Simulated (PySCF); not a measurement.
**CHBr3: electronic excitations at several levels of theory**

How much do the electronic excitations of CHBr3 (`BrC(Br)Br`) depend on the level of theory, and what does each level cost?

The runs use PySCF 2.14.0, with density-fitted response routines of our own; the level of theory stands in each step. All values are computed, except where a source is named. Atoms count from 0, in the outputs and in this text.

**Experimental background.**

From NIST CCCBDB Release 22 (SRD 101), experimental dipoles, for the gas: dipole moment 0.99 D.

From NIST CCCBDB Release 22 (SRD 101), experimental polarizabilities, for the gas: polarisability 11.84 Å³.

How close the calculation comes is told below.

## Step 1: Starting geometry

5 atoms, charge 0, multiplicity 1; geometry from: MMFF94s. The atoms were then displaced at random by about 0.03 Å, so the start is not that level's minimum.

Bonds of the start (Å): Br0–C1 1.92, C1–Br2 1.96, C1–Br3 2.04, C1–H4 1.07.

## Step 2: Optimising the geometry at PBE0-D3(BJ)/def2-SVP

Job settings and geometry (Å):

```
{"job": {"xc": "PBE0", "basis": "def2-SVP", "d3": "d3bj", "grid": 1, "shake": 0.03, "kind": "geom"}, "charge": 0, "multiplicity": 1}
Br    -1.377110    -1.263460    -0.420430
C     -0.014650    -0.015670     0.108650
Br    -0.389300     1.835850    -0.426890
Br     1.839390    -0.625250    -0.499180
H      0.016520    -0.041950     1.175740
```

Launch:

```bash
$ OMP_NUM_THREADS=1 python probes_run.py task.json out
```

One launch serves the whole session: the jobs run in the order shown.

The program printed:

```text
step   0  E = -7759.25410803  max force = 0.028312
step   1  E = -7759.25212599  max force = 0.036904
step   2  E = -7759.25840767  max force = 0.011947
step   3  E = -7759.25908865  max force = 0.004109
step   4  E = -7759.25914335  max force = 0.000509
step   5  E = -7759.25914448  max force = 0.000087
optimisation converged
```

It took 42 s on 1 thread of Arm Neoverse V1, shared host; peak memory 0.52 GiB.

The steps of the relaxation: (the energy doesn't fall at every step)

| step | energy from step 0 (eV) | largest force component (eV/Å) |
| --- | --- | --- |
| 0 | 0.0000 | 1.4559 |
| 1 | 0.0539 | 1.8977 |
| 2 | -0.1170 | 0.6143 |
| 3 | -0.1355 | 0.2113 |
| 4 | -0.1370 | 0.0262 |
| 5 | -0.1370 | 0.0045 |

Close pairs (by a distance rule), those that changed most:

| bond | before (Å) | after (Å) | change (Å) |
| --- | --- | --- | --- |
| C1–Br3 | 2.044 | 1.925 | -0.119 |
| C1–Br2 | 1.963 | 1.925 | -0.038 |
| C1–H4 | 1.068 | 1.093 | +0.026 |
| Br0–C1 | 1.922 | 1.925 | +0.003 |

The end geometry stands in the next job.

| at the end point | value |
| --- | --- |
| point group (found at 0.08 Å tolerance) | C3v |
| rotational constants (GHz, main isotopes) | 1.241, 1.240, 0.630 |
| dipole moment (D) | 0.92 |

## Step 3: Ultraviolet spectrum: HF/def2-SVPD

Job settings and geometry (Å):

```
{"job": {"kind": "uv", "xc": "HF", "basis": "def2-SVPD", "ip": true}, "charge": 0, "multiplicity": 1}
Br    -1.732078     0.502805    -0.521188
C      0.019545     0.005798     0.103236
Br     1.405309     1.011563    -0.776473
Br     0.317362    -1.890914    -0.033357
H      0.064714     0.260268     1.165673
```

Level: TDDFT HF/def2-SVPD, vertical, gas phase, core orbitals frozen in the response.

The program printed:

```text
final grid: 55808 points
cycle   1  E = -7754.5404635664  dE = -2.666e+00  |g| = 6.973e-01  |ddm| = 2.745e+00
cycle   2  E = -7754.5819056846  dE = -4.144e-02  |g| = 6.925e-01  |ddm| = 1.589e+00
cycle   3  E = -7754.7000482569  dE = -1.181e-01  |g| = 5.465e-02  |ddm| = 8.131e-01
cycle   4  E = -7754.7020488053  dE = -2.001e-03  |g| = 1.667e-02  |ddm| = 2.171e-01
cycle   5  E = -7754.7022185891  dE = -1.698e-04  |g| = 5.359e-03  |ddm| = 4.776e-02
cycle   6  E = -7754.7022444244  dE = -2.584e-05  |g| = 1.444e-03  |ddm| = 2.178e-02
cycle   7  E = -7754.7022462353  dE = -1.811e-06  |g| = 3.401e-04  |ddm| = 5.894e-03
cycle   8  E = -7754.7022463439  dE = -1.086e-07  |g| = 1.204e-04  |ddm| = 1.189e-03
cycle   9  E = -7754.7022463599  dE = -1.603e-08  |g| = 4.021e-05  |ddm| = 4.396e-04
cycle  10  E = -7754.7022463619  dE = -1.963e-09  |g| = 8.097e-06  |ddm| = 1.875e-04
cycle  11  E = -7754.7022463621  dE = -1.473e-10  |g| = 1.468e-06  |ddm| = 3.977e-05
converged SCF energy = -7754.7022463621

Static polarisability (au): isotropic 74.544, principal 57.263 83.174 83.195

Singlet excitations
state   eV       nm        f      main configurations
  1   5.9241    209.3   0.00000   H->L 0.63, H->L+4 0.10
  2   6.2874    197.2   0.01585   H-1->L 0.54, H-1->L+4 0.10
  3   6.2887    197.2   0.01587   H-2->L 0.54, H-2->L+4 0.10
  4   6.4079    193.5   0.00000   H-3->L 0.57, H-3->L+4 0.08
  5   6.7478    183.7   0.00797   H-4->L 0.30, H-5->L 0.12
  6   6.7482    183.7   0.00801   H-5->L 0.30, H-4->L 0.12
  7   8.5502    145.0   0.02848   H->L+2 0.27
  8   8.5505    145.0   0.02823   H->L+1 0.27
  9   8.6428    143.5   0.00000   H->L+3 0.52, H->L+4 0.11
 10   8.7161    142.2   0.06154   H-3->L+3 0.20, H-1->L+2 0.15, H-2->L+1 0.14

Triplet excitations (Tamm-Dancoff, eV): 5.1259 5.3562 5.3572 5.5280
Vertical ionisation energy (delta-SCF) = 10.5209 eV
```

It took 45 s on 1 thread of Arm Neoverse V1, shared host; peak memory 0.7 GiB.

Frontier orbitals and where they lie:

| orbital | eV | atoms |
| --- | --- | --- |
| HOMO−3 | -11.73 | Br0 27 %, Br2 27 %, Br3 27 % |
| HOMO−2 | -11.58 | Br0 43 %, Br3 28 %, Br2 23 % |
| HOMO−1 | -11.58 | Br2 39 %, Br3 34 %, Br0 19 % |
| HOMO | -11.13 | Br2 33 %, Br3 33 %, Br0 33 % |
| LUMO | 1.31 | Br0 28 %, Br2 28 %, Br3 28 % |
| LUMO+1 | 1.90 | Br0 53 %, Br2 33 %, Br3 10 % |
| LUMO+2 | 1.90 | Br3 54 %, Br2 31 %, Br0 11 % |

With each of the 10 states as a Gaussian band of 0.4 eV half-width at 1/e, the curve within the window shown has maxima at 195 nm (ε 1,500), 144 nm (ε 4,600) L/(mol cm). Beyond the last state computed it falls off for lack of states. The curve at chosen wavelengths:

```csv
nm,ε (L/mol/cm)
138,2012
142,4199
146,4245
149,2849
153,1048
157,242
161,39
165,18
168,46
172,158
176,376
180,670
184,973
187,1180
191,1401
195,1496
199,1404
203,1138
206,881
210,554
214,305
218,149
222,65
225,33
229,12
233,4
```

Further results of this job:

| property | computed | measured |
| --- | --- | --- |
| dipole moment (D) | 0.96 | 0.99 |
| polarisability (Å³) | 11.05 | 11.84 |
| HOMO–LUMO gap (eV) | 12.44 | – |
| −ε(HOMO) (eV) | 11.13 | – |

Measured: gas; NIST CCCBDB Release 22 (SRD 101), experimental dipoles; gas; NIST CCCBDB Release 22 (SRD 101), experimental polarizabilities.

## Step 4: Ultraviolet spectrum: LDA/def2-SVPD

Job settings and geometry (Å):

```
{"job": {"kind": "uv", "xc": "LDA", "basis": "def2-SVPD", "ip": true}, "charge": 0, "multiplicity": 1}
Br    -1.732078     0.502805    -0.521188
C      0.019545     0.005798     0.103236
Br     1.405309     1.011563    -0.776473
Br     0.317362    -1.890914    -0.033357
H      0.064714     0.260268     1.165673
```

Method: TDDFT LDA/def2-SVPD, vertical, gas phase, core orbitals frozen in the response.

The program printed:

```text
coarse grid: 29648 points
cycle   1  E = -7749.1967546958  dE = -2.847e+00  |g| = 4.185e-01  |ddm| = 2.961e+00
cycle   2  E = -7749.1331972989  dE =  6.356e-02  |g| = 6.056e-01  |ddm| = 8.462e-01
cycle   3  E = -7749.1972415354  dE = -6.404e-02  |g| = 2.979e-01  |ddm| = 7.816e-01
cycle   4  E = -7749.2185224690  dE = -2.128e-02  |g| = 1.453e-02  |ddm| = 2.737e-01
cycle   5  E = -7749.2185634885  dE = -4.102e-05  |g| = 4.838e-03  |ddm| = 3.019e-02
cycle   6  E = -7749.2185695133  dE = -6.025e-06  |g| = 9.290e-04  |ddm| = 8.989e-03
final grid: 55808 points
cycle   7  E = -7749.2185190716  dE =  2.045e-07  |g| = 1.251e-03  |ddm| = 3.219e-03
cycle   8  E = -7749.2185184188  dE =  6.528e-07  |g| = 1.970e-03  |ddm| = 4.224e-03
cycle   9  E = -7749.2185194850  dE = -1.066e-06  |g| = 5.589e-04  |ddm| = 2.652e-03
cycle  10  E = -7749.2185195717  dE = -8.666e-08  |g| = 3.631e-05  |ddm| = 5.697e-04
cycle  11  E = -7749.2185195721  dE = -4.329e-10  |g| = 5.562e-06  |ddm| = 5.622e-05
converged SCF energy = -7749.2185195721

Static polarisability (au): isotropic 81.979, principal 61.941 91.985 92.012

Singlet excitations
state   eV       nm        f      main configurations
  1   4.1490    298.8   0.00000   H->L 0.99
  2   4.6730    265.3   0.00000   H-3->L 0.99
  3   4.7368    261.7   0.01566   H-1->L 0.93
  4   4.7384    261.7   0.01566   H-2->L 0.93
  5   5.2653    235.5   0.00195   H-4->L 0.70, H->L+2 0.20
  6   5.2657    235.5   0.00199   H-5->L 0.69, H->L+1 0.20
  7   5.5666    222.7   0.02803   H->L+1 0.66, H-5->L 0.18
  8   5.5675    222.7   0.02808   H->L+2 0.66, H-4->L 0.18
  9   5.8113    213.4   0.00000   H-2->L+1 0.47, H-1->L+2 0.46
 10   5.9072    209.9   0.03478   H-1->L+1 0.27, H-2->L+2 0.24, H-3->L+1 0.20

Triplet excitations (Tamm-Dancoff, eV): 3.8786 4.3436 4.3450 4.3867
Vertical ionisation energy (delta-SCF) = 9.9017 eV
Vertical electron affinity (delta-SCF) = 0.5261 eV
```

Wall time 70 s (1 thread of Arm Neoverse V1, shared host); peak memory 0.56 GiB.

This run: HOMO -7.04 eV, LUMO -3.04 eV; lowest singlet 4.15 eV.

## Step 5: Excited states and response: PBE/def2-SVPD

Job settings and geometry (Å):

```
{"job": {"kind": "uv", "xc": "PBE", "basis": "def2-SVPD", "ip": true}, "charge": 0, "multiplicity": 1}
Br    -1.732078     0.502805    -0.521188
C      0.019545     0.005798     0.103236
Br     1.405309     1.011563    -0.776473
Br     0.317362    -1.890914    -0.033357
H      0.064714     0.260268     1.165673
```

With the program's defaults for keys left out, this is: TDDFT PBE/def2-SVPD, vertical, gas phase, core orbitals frozen in the response.

The program printed:

```text
coarse grid: 29648 points
cycle   1  E = -7758.9835151436  dE = -2.847e+00  |g| = 3.565e-01  |ddm| = 3.018e+00
cycle   2  E = -7758.9209041641  dE =  6.261e-02  |g| = 5.767e-01  |ddm| = 8.285e-01
cycle   3  E = -7758.9901240091  dE = -6.922e-02  |g| = 2.256e-01  |ddm| = 7.242e-01
cycle   4  E = -7759.0018564586  dE = -1.173e-02  |g| = 1.171e-02  |ddm| = 2.095e-01
cycle   5  E = -7759.0018809518  dE = -2.449e-05  |g| = 3.693e-03  |ddm| = 2.353e-02
cycle   6  E = -7759.0018844196  dE = -3.468e-06  |g| = 6.848e-04  |ddm| = 6.969e-03
final grid: 55808 points
cycle   7  E = -7759.0018195260  dE =  7.569e-08  |g| = 8.690e-04  |ddm| = 2.476e-03
cycle   8  E = -7759.0018192990  dE =  2.269e-07  |g| = 1.246e-03  |ddm| = 2.805e-03
cycle   9  E = -7759.0018197401  dE = -4.410e-07  |g| = 3.253e-04  |ddm| = 1.713e-03
cycle  10  E = -7759.0018197695  dE = -2.942e-08  |g| = 3.142e-05  |ddm| = 3.461e-04
cycle  11  E = -7759.0018197698  dE = -2.528e-10  |g| = 4.755e-06  |ddm| = 4.609e-05
converged SCF energy = -7759.0018197698

Static polarisability (au): isotropic 82.036, principal 61.958 92.063 92.088

Singlet excitations
state   eV       nm        f      main configurations
  1   4.1542    298.5   0.00000   H->L 0.99
  2   4.6872    264.5   0.00000   H-3->L 0.99
  3   4.7336    261.9   0.01736   H-1->L 0.94
  4   4.7353    261.8   0.01738   H-2->L 0.94
  5   5.2683    235.3   0.00028   H-4->L 0.82, H->L+2 0.14
  6   5.2690    235.3   0.00029   H-5->L 0.82, H->L+1 0.14
  7   5.6122    220.9   0.03053   H->L+1 0.77, H-5->L 0.12
  8   5.6135    220.9   0.03056   H->L+2 0.77, H-4->L 0.12
  9   5.8824    210.8   0.00000   H-2->L+1 0.47, H-1->L+2 0.46
 10   5.9762    207.5   0.03290   H-1->L+1 0.30, H-2->L+2 0.26, H-3->L+1 0.16

Triplet excitations (Tamm-Dancoff, eV): 3.8394 4.2824 4.2838 4.3579
Vertical ionisation energy (delta-SCF) = 9.7162 eV
Vertical electron affinity (delta-SCF) = 0.4254 eV
```

Wall time 81 s (1 thread of Arm Neoverse V1, shared host); peak memory 0.56 GiB.

This run: HOMO -6.89 eV, LUMO -2.88 eV; lowest singlet 4.15 eV.

## Step 6: Excited states and response: B3LYP/def2-SVPD

Job settings and geometry (Å):

```
{"job": {"kind": "uv", "xc": "B3LYP", "basis": "def2-SVPD", "ip": true}, "charge": 0, "multiplicity": 1}
Br    -1.732078     0.502805    -0.521188
C      0.019545     0.005798     0.103236
Br     1.405309     1.011563    -0.776473
Br     0.317362    -1.890914    -0.033357
H      0.064714     0.260268     1.165673
```

Level: TDDFT B3LYP/def2-SVPD, vertical, gas phase, core orbitals frozen in the response.

The program printed:

```text
coarse grid: 29648 points
cycle   1  E = -7760.2427276962  dE = -2.812e+00  |g| = 4.147e-01  |ddm| = 2.825e+00
cycle   2  E = -7760.1159916644  dE =  1.267e-01  |g| = 8.141e-01  |ddm| = 1.164e+00
cycle   3  E = -7760.2822215244  dE = -1.662e-01  |g| = 8.599e-02  |ddm| = 8.158e-01
cycle   4  E = -7760.2830198856  dE = -7.984e-04  |g| = 1.534e-02  |ddm| = 6.935e-02
cycle   5  E = -7760.2830622661  dE = -4.238e-05  |g| = 2.515e-03  |ddm| = 1.945e-02
cycle   6  E = -7760.2830638254  dE = -1.559e-06  |g| = 4.474e-04  |ddm| = 4.866e-03
final grid: 55808 points
cycle   7  E = -7760.2830005772  dE = -1.832e-08  |g| = 4.115e-04  |ddm| = 1.599e-03
cycle   8  E = -7760.2830005696  dE =  7.618e-09  |g| = 4.445e-04  |ddm| = 1.108e-03
cycle   9  E = -7760.2830006214  dE = -5.175e-08  |g| = 1.379e-04  |ddm| = 5.897e-04
cycle  10  E = -7760.2830006261  dE = -4.749e-09  |g| = 9.046e-06  |ddm| = 1.345e-04
cycle  11  E = -7760.2830006261  dE = -1.455e-11  |g| = 2.269e-06  |ddm| = 1.675e-05
converged SCF energy = -7760.2830006261

Static polarisability (au): isotropic 79.629, principal 60.553 89.155 89.179

Singlet excitations
state   eV       nm        f      main configurations
  1   4.6095    269.0   0.00000   H->L 0.99
  2   5.1647    240.1   0.00003   H-3->L 0.99
  3   5.1813    239.3   0.02046   H-1->L 0.96
  4   5.1829    239.2   0.02048   H-2->L 0.96
  5   5.7901    214.1   0.00689   H-4->L 0.90
  6   5.7914    214.1   0.00697   H-5->L 0.90
  7   6.0797    203.9   0.01055   H->L+1 0.89
  8   6.0820    203.9   0.01065   H->L+2 0.90
  9   6.4880    191.1   0.00429   H-1->L+1 0.53, H-2->L+2 0.40
 10   6.5068    190.5   0.00077   H-3->L+1 0.27, H-2->L+1 0.26, H-1->L+2 0.26

Triplet excitations (Tamm-Dancoff, eV): 4.2008 4.6070 4.6083 4.7117
Vertical ionisation energy (delta-SCF) = 10.0899 eV
Vertical electron affinity (delta-SCF) = 0.3729 eV
```

Run time: 98 s. Hardware: 1 thread of Arm Neoverse V1, shared host; peak memory 0.75 GiB.

Key values: HOMO -7.90 eV, LUMO -2.20 eV; lowest singlet 4.61 eV.

## Step 7: TDDFT and polarisability: PBE0/def2-SVPD

Job settings and geometry (Å):

```
{"job": {"kind": "uv", "xc": "PBE0", "basis": "def2-SVPD", "ip": true}, "charge": 0, "multiplicity": 1}
Br    -1.732078     0.502805    -0.521188
C      0.019545     0.005798     0.103236
Br     1.405309     1.011563    -0.776473
Br     0.317362    -1.890914    -0.033357
H      0.064714     0.260268     1.165673
```

Method: TDDFT PBE0/def2-SVPD, vertical, gas phase, core orbitals frozen in the response.

The program printed:

```text
coarse grid: 29648 points
cycle   1  E = -7759.2188618147  dE = -2.801e+00  |g| = 4.278e-01  |ddm| = 2.942e+00
cycle   2  E = -7759.0923553098  dE =  1.265e-01  |g| = 8.295e-01  |ddm| = 1.267e+00
cycle   3  E = -7759.2659798248  dE = -1.736e-01  |g| = 6.150e-02  |ddm| = 8.411e-01
cycle   4  E = -7759.2662540649  dE = -2.742e-04  |g| = 1.531e-02  |ddm| = 5.504e-02
cycle   5  E = -7759.2662958658  dE = -4.180e-05  |g| = 1.892e-03  |ddm| = 1.824e-02
cycle   6  E = -7759.2662968100  dE = -9.442e-07  |g| = 5.045e-04  |ddm| = 3.860e-03
final grid: 55808 points
cycle   7  E = -7759.2662462490  dE = -2.908e-08  |g| = 4.392e-04  |ddm| = 1.631e-03
cycle   8  E = -7759.2662462470  dE =  1.917e-09  |g| = 4.495e-04  |ddm| = 1.192e-03
cycle   9  E = -7759.2662463057  dE = -5.868e-08  |g| = 1.200e-04  |ddm| = 6.195e-04
cycle  10  E = -7759.2662463093  dE = -3.531e-09  |g| = 8.418e-06  |ddm| = 1.213e-04
cycle  11  E = -7759.2662463093  dE = -2.183e-11  |g| = 2.677e-06  |ddm| = 1.745e-05
converged SCF energy = -7759.2662463093

Static polarisability (au): isotropic 78.515, principal 59.862 87.829 87.852

Singlet excitations
state   eV       nm        f      main configurations
  1   4.7891    258.9   0.00000   H->L 0.99
  2   5.3215    233.0   0.00001   H-3->L 0.97
  3   5.3520    231.7   0.02042   H-1->L 0.95
  4   5.3536    231.6   0.02045   H-2->L 0.95
  5   5.9593    208.1   0.00780   H-4->L 0.79, H->L+2 0.11
  6   5.9603    208.0   0.00788   H-5->L 0.79, H->L+1 0.11
  7   6.3167    196.3   0.00680   H->L+1 0.82, H-5->L 0.14
  8   6.3188    196.2   0.00689   H->L+2 0.82, H-4->L 0.14
  9   6.6924    185.3   0.00434   H-1->L+1 0.50, H-2->L+2 0.41
 10   6.7162    184.6   0.00002   H-3->L+1 0.36, H-1->L+2 0.20, H-2->L+1 0.20

Triplet excitations (Tamm-Dancoff, eV): 4.3201 4.7051 4.7064 4.8058
Vertical ionisation energy (delta-SCF) = 10.1922 eV
Vertical electron affinity (delta-SCF) = 0.3190 eV
```

Run time: 91 s. Hardware: 1 thread of Arm Neoverse V1, shared host; peak memory 0.75 GiB.

This run: HOMO -8.18 eV, LUMO -1.97 eV; lowest singlet 4.79 eV.

## Step 8: Ultraviolet spectrum: BHandHLYP/def2-SVPD

Job settings and geometry (Å):

```
{"job": {"kind": "uv", "xc": "BHandHLYP", "basis": "def2-SVPD", "ip": true}, "charge": 0, "multiplicity": 1}
Br    -1.732078     0.502805    -0.521188
C      0.019545     0.005798     0.103236
Br     1.405309     1.011563    -0.776473
Br     0.317362    -1.890914    -0.033357
H      0.064714     0.260268     1.165673
```

Method: TDDFT BHandHLYP/def2-SVPD, vertical, gas phase, core orbitals frozen in the response.

The program printed:

```text
coarse grid: 29648 points
cycle   1  E = -7760.0570958390  dE = -2.751e+00  |g| = 5.324e-01  |ddm| = 2.751e+00
cycle   2  E = -7759.9543133537  dE =  1.028e-01  |g| = 8.663e-01  |ddm| = 1.427e+00
cycle   3  E = -7760.1415146981  dE = -1.872e-01  |g| = 4.262e-02  |ddm| = 8.712e-01
cycle   4  E = -7760.1418717477  dE = -3.570e-04  |g| = 1.716e-02  |ddm| = 7.904e-02
cycle   5  E = -7760.1419255275  dE = -5.378e-05  |g| = 1.928e-03  |ddm| = 2.581e-02
cycle   6  E = -7760.1419282665  dE = -2.739e-06  |g| = 6.333e-04  |ddm| = 7.504e-03
final grid: 55808 points
cycle   7  E = -7760.1418877224  dE = -1.471e-07  |g| = 3.745e-04  |ddm| = 1.988e-03
cycle   8  E = -7760.1418877457  dE = -2.332e-08  |g| = 2.990e-04  |ddm| = 8.382e-04
cycle   9  E = -7760.1418877586  dE = -1.292e-08  |g| = 4.954e-05  |ddm| = 3.203e-04
cycle  10  E = -7760.1418877594  dE = -8.185e-10  |g| = 2.970e-05  |ddm| = 9.584e-05
converged SCF energy = -7760.1418877594

Static polarisability (au): isotropic 76.624, principal 58.626 85.611 85.634

Singlet excitations
state   eV       nm        f      main configurations
  1   5.2137    237.8   0.00000   H->L 0.92
  2   5.7010    217.5   0.01882   H-1->L 0.82
  3   5.7025    217.4   0.01885   H-2->L 0.82
  4   5.7377    216.1   0.00003   H-3->L 0.86
  5   6.2175    199.4   0.00815   H-4->L 0.49, H-5->L 0.12, H->L+2 0.12
  6   6.2180    199.4   0.00819   H-5->L 0.49, H->L+1 0.12, H-4->L 0.12
  7   7.1362    173.7   0.00001   H->L+1 0.63, H-5->L 0.20
  8   7.1376    173.7   0.00001   H->L+2 0.63, H-4->L 0.19
  9   7.3706    168.2   0.00813   H-1->L+1 0.38, H-2->L+2 0.37, H-3->L 0.10
 10   7.4720    165.9   0.00005   H-3->L+1 0.36, H-4->L 0.15, H-2->L+1 0.12

Triplet excitations (Tamm-Dancoff, eV): 4.6469 4.9743 4.9755 5.1056
Vertical ionisation energy (delta-SCF) = 10.4809 eV
```

Wall time 85 s (1 thread of Arm Neoverse V1, shared host); peak memory 0.74 GiB.

In short: HOMO -9.30 eV, LUMO -0.99 eV; lowest singlet 5.21 eV.

## Step 9: TDDFT and polarisability: CAM-B3LYP/def2-SVPD

Job settings and geometry (Å):

```
{"job": {"kind": "uv", "xc": "CAM-B3LYP", "basis": "def2-SVPD", "ip": true}, "charge": 0, "multiplicity": 1}
Br    -1.732078     0.502805    -0.521188
C      0.019545     0.005798     0.103236
Br     1.405309     1.011563    -0.776473
Br     0.317362    -1.890914    -0.033357
H      0.064714     0.260268     1.165673
```

Method: TDDFT CAM-B3LYP/def2-SVPD, vertical, gas phase, core orbitals frozen in the response.

The program printed:

```text
coarse grid: 29648 points
cycle   1  E = -7760.4564713276  dE = -2.745e+00  |g| = 5.862e-01  |ddm| = 2.708e+00
cycle   2  E = -7760.3266986948  dE =  1.298e-01  |g| = 9.600e-01  |ddm| = 1.477e+00
cycle   3  E = -7760.5515751156  dE = -2.249e-01  |g| = 6.382e-02  |ddm| = 9.408e-01
cycle   4  E = -7760.5519185111  dE = -3.434e-04  |g| = 2.495e-02  |ddm| = 7.002e-02
cycle   5  E = -7760.5520353074  dE = -1.168e-04  |g| = 2.502e-03  |ddm| = 3.749e-02
cycle   6  E = -7760.5520402357  dE = -4.928e-06  |g| = 8.874e-04  |ddm| = 1.024e-02
final grid: 55808 points
cycle   7  E = -7760.5519754865  dE = -3.305e-07  |g| = 6.834e-04  |ddm| = 2.914e-03
cycle   8  E = -7760.5519755355  dE = -4.902e-08  |g| = 6.230e-04  |ddm| = 1.507e-03
cycle   9  E = -7760.5519755882  dE = -5.266e-08  |g| = 9.869e-05  |ddm| = 6.384e-04
cycle  10  E = -7760.5519755917  dE = -3.532e-09  |g| = 5.297e-05  |ddm| = 1.804e-04
cycle  11  E = -7760.5519755932  dE = -1.486e-09  |g| = 8.196e-06  |ddm| = 1.677e-04
cycle  12  E = -7760.5519755933  dE = -7.640e-11  |g| = 1.069e-06  |ddm| = 2.432e-05
converged SCF energy = -7760.5519755933

Static polarisability (au): isotropic 77.670, principal 59.646 86.671 86.694

Singlet excitations
state   eV       nm        f      main configurations
  1   5.0161    247.2   0.00000   H->L 0.93
  2   5.5238    224.5   0.01745   H-1->L 0.84
  3   5.5253    224.4   0.01748   H-2->L 0.84
  4   5.5339    224.0   0.00006   H-3->L 0.87
  5   6.0175    206.0   0.00797   H-4->L 0.37, H-5->L 0.21, H->L+1 0.13
  6   6.0179    206.0   0.00801   H-5->L 0.37, H-4->L 0.21, H->L+2 0.13
  7   6.7926    182.5   0.00061   H->L+1 0.62, H-5->L 0.22
  8   6.7938    182.5   0.00062   H->L+2 0.62, H-4->L 0.22
  9   7.0410    176.1   0.00742   H-1->L+1 0.39, H-2->L+2 0.38, H-3->L 0.10
 10   7.1366    173.7   0.00002   H-3->L+1 0.32, H-4->L 0.15, H-2->L+1 0.15

Triplet excitations (Tamm-Dancoff, eV): 4.4913 4.8420 4.8432 4.9453
Vertical ionisation energy (delta-SCF) = 10.4630 eV
Vertical electron affinity (delta-SCF) = 0.1955 eV
```

It took 1.9 min on 1 thread of Arm Neoverse V1, shared host; peak memory 0.76 GiB.

This run: HOMO -9.48 eV, LUMO -0.86 eV; lowest singlet 5.02 eV.

(Part 1 of 2 ends here.)
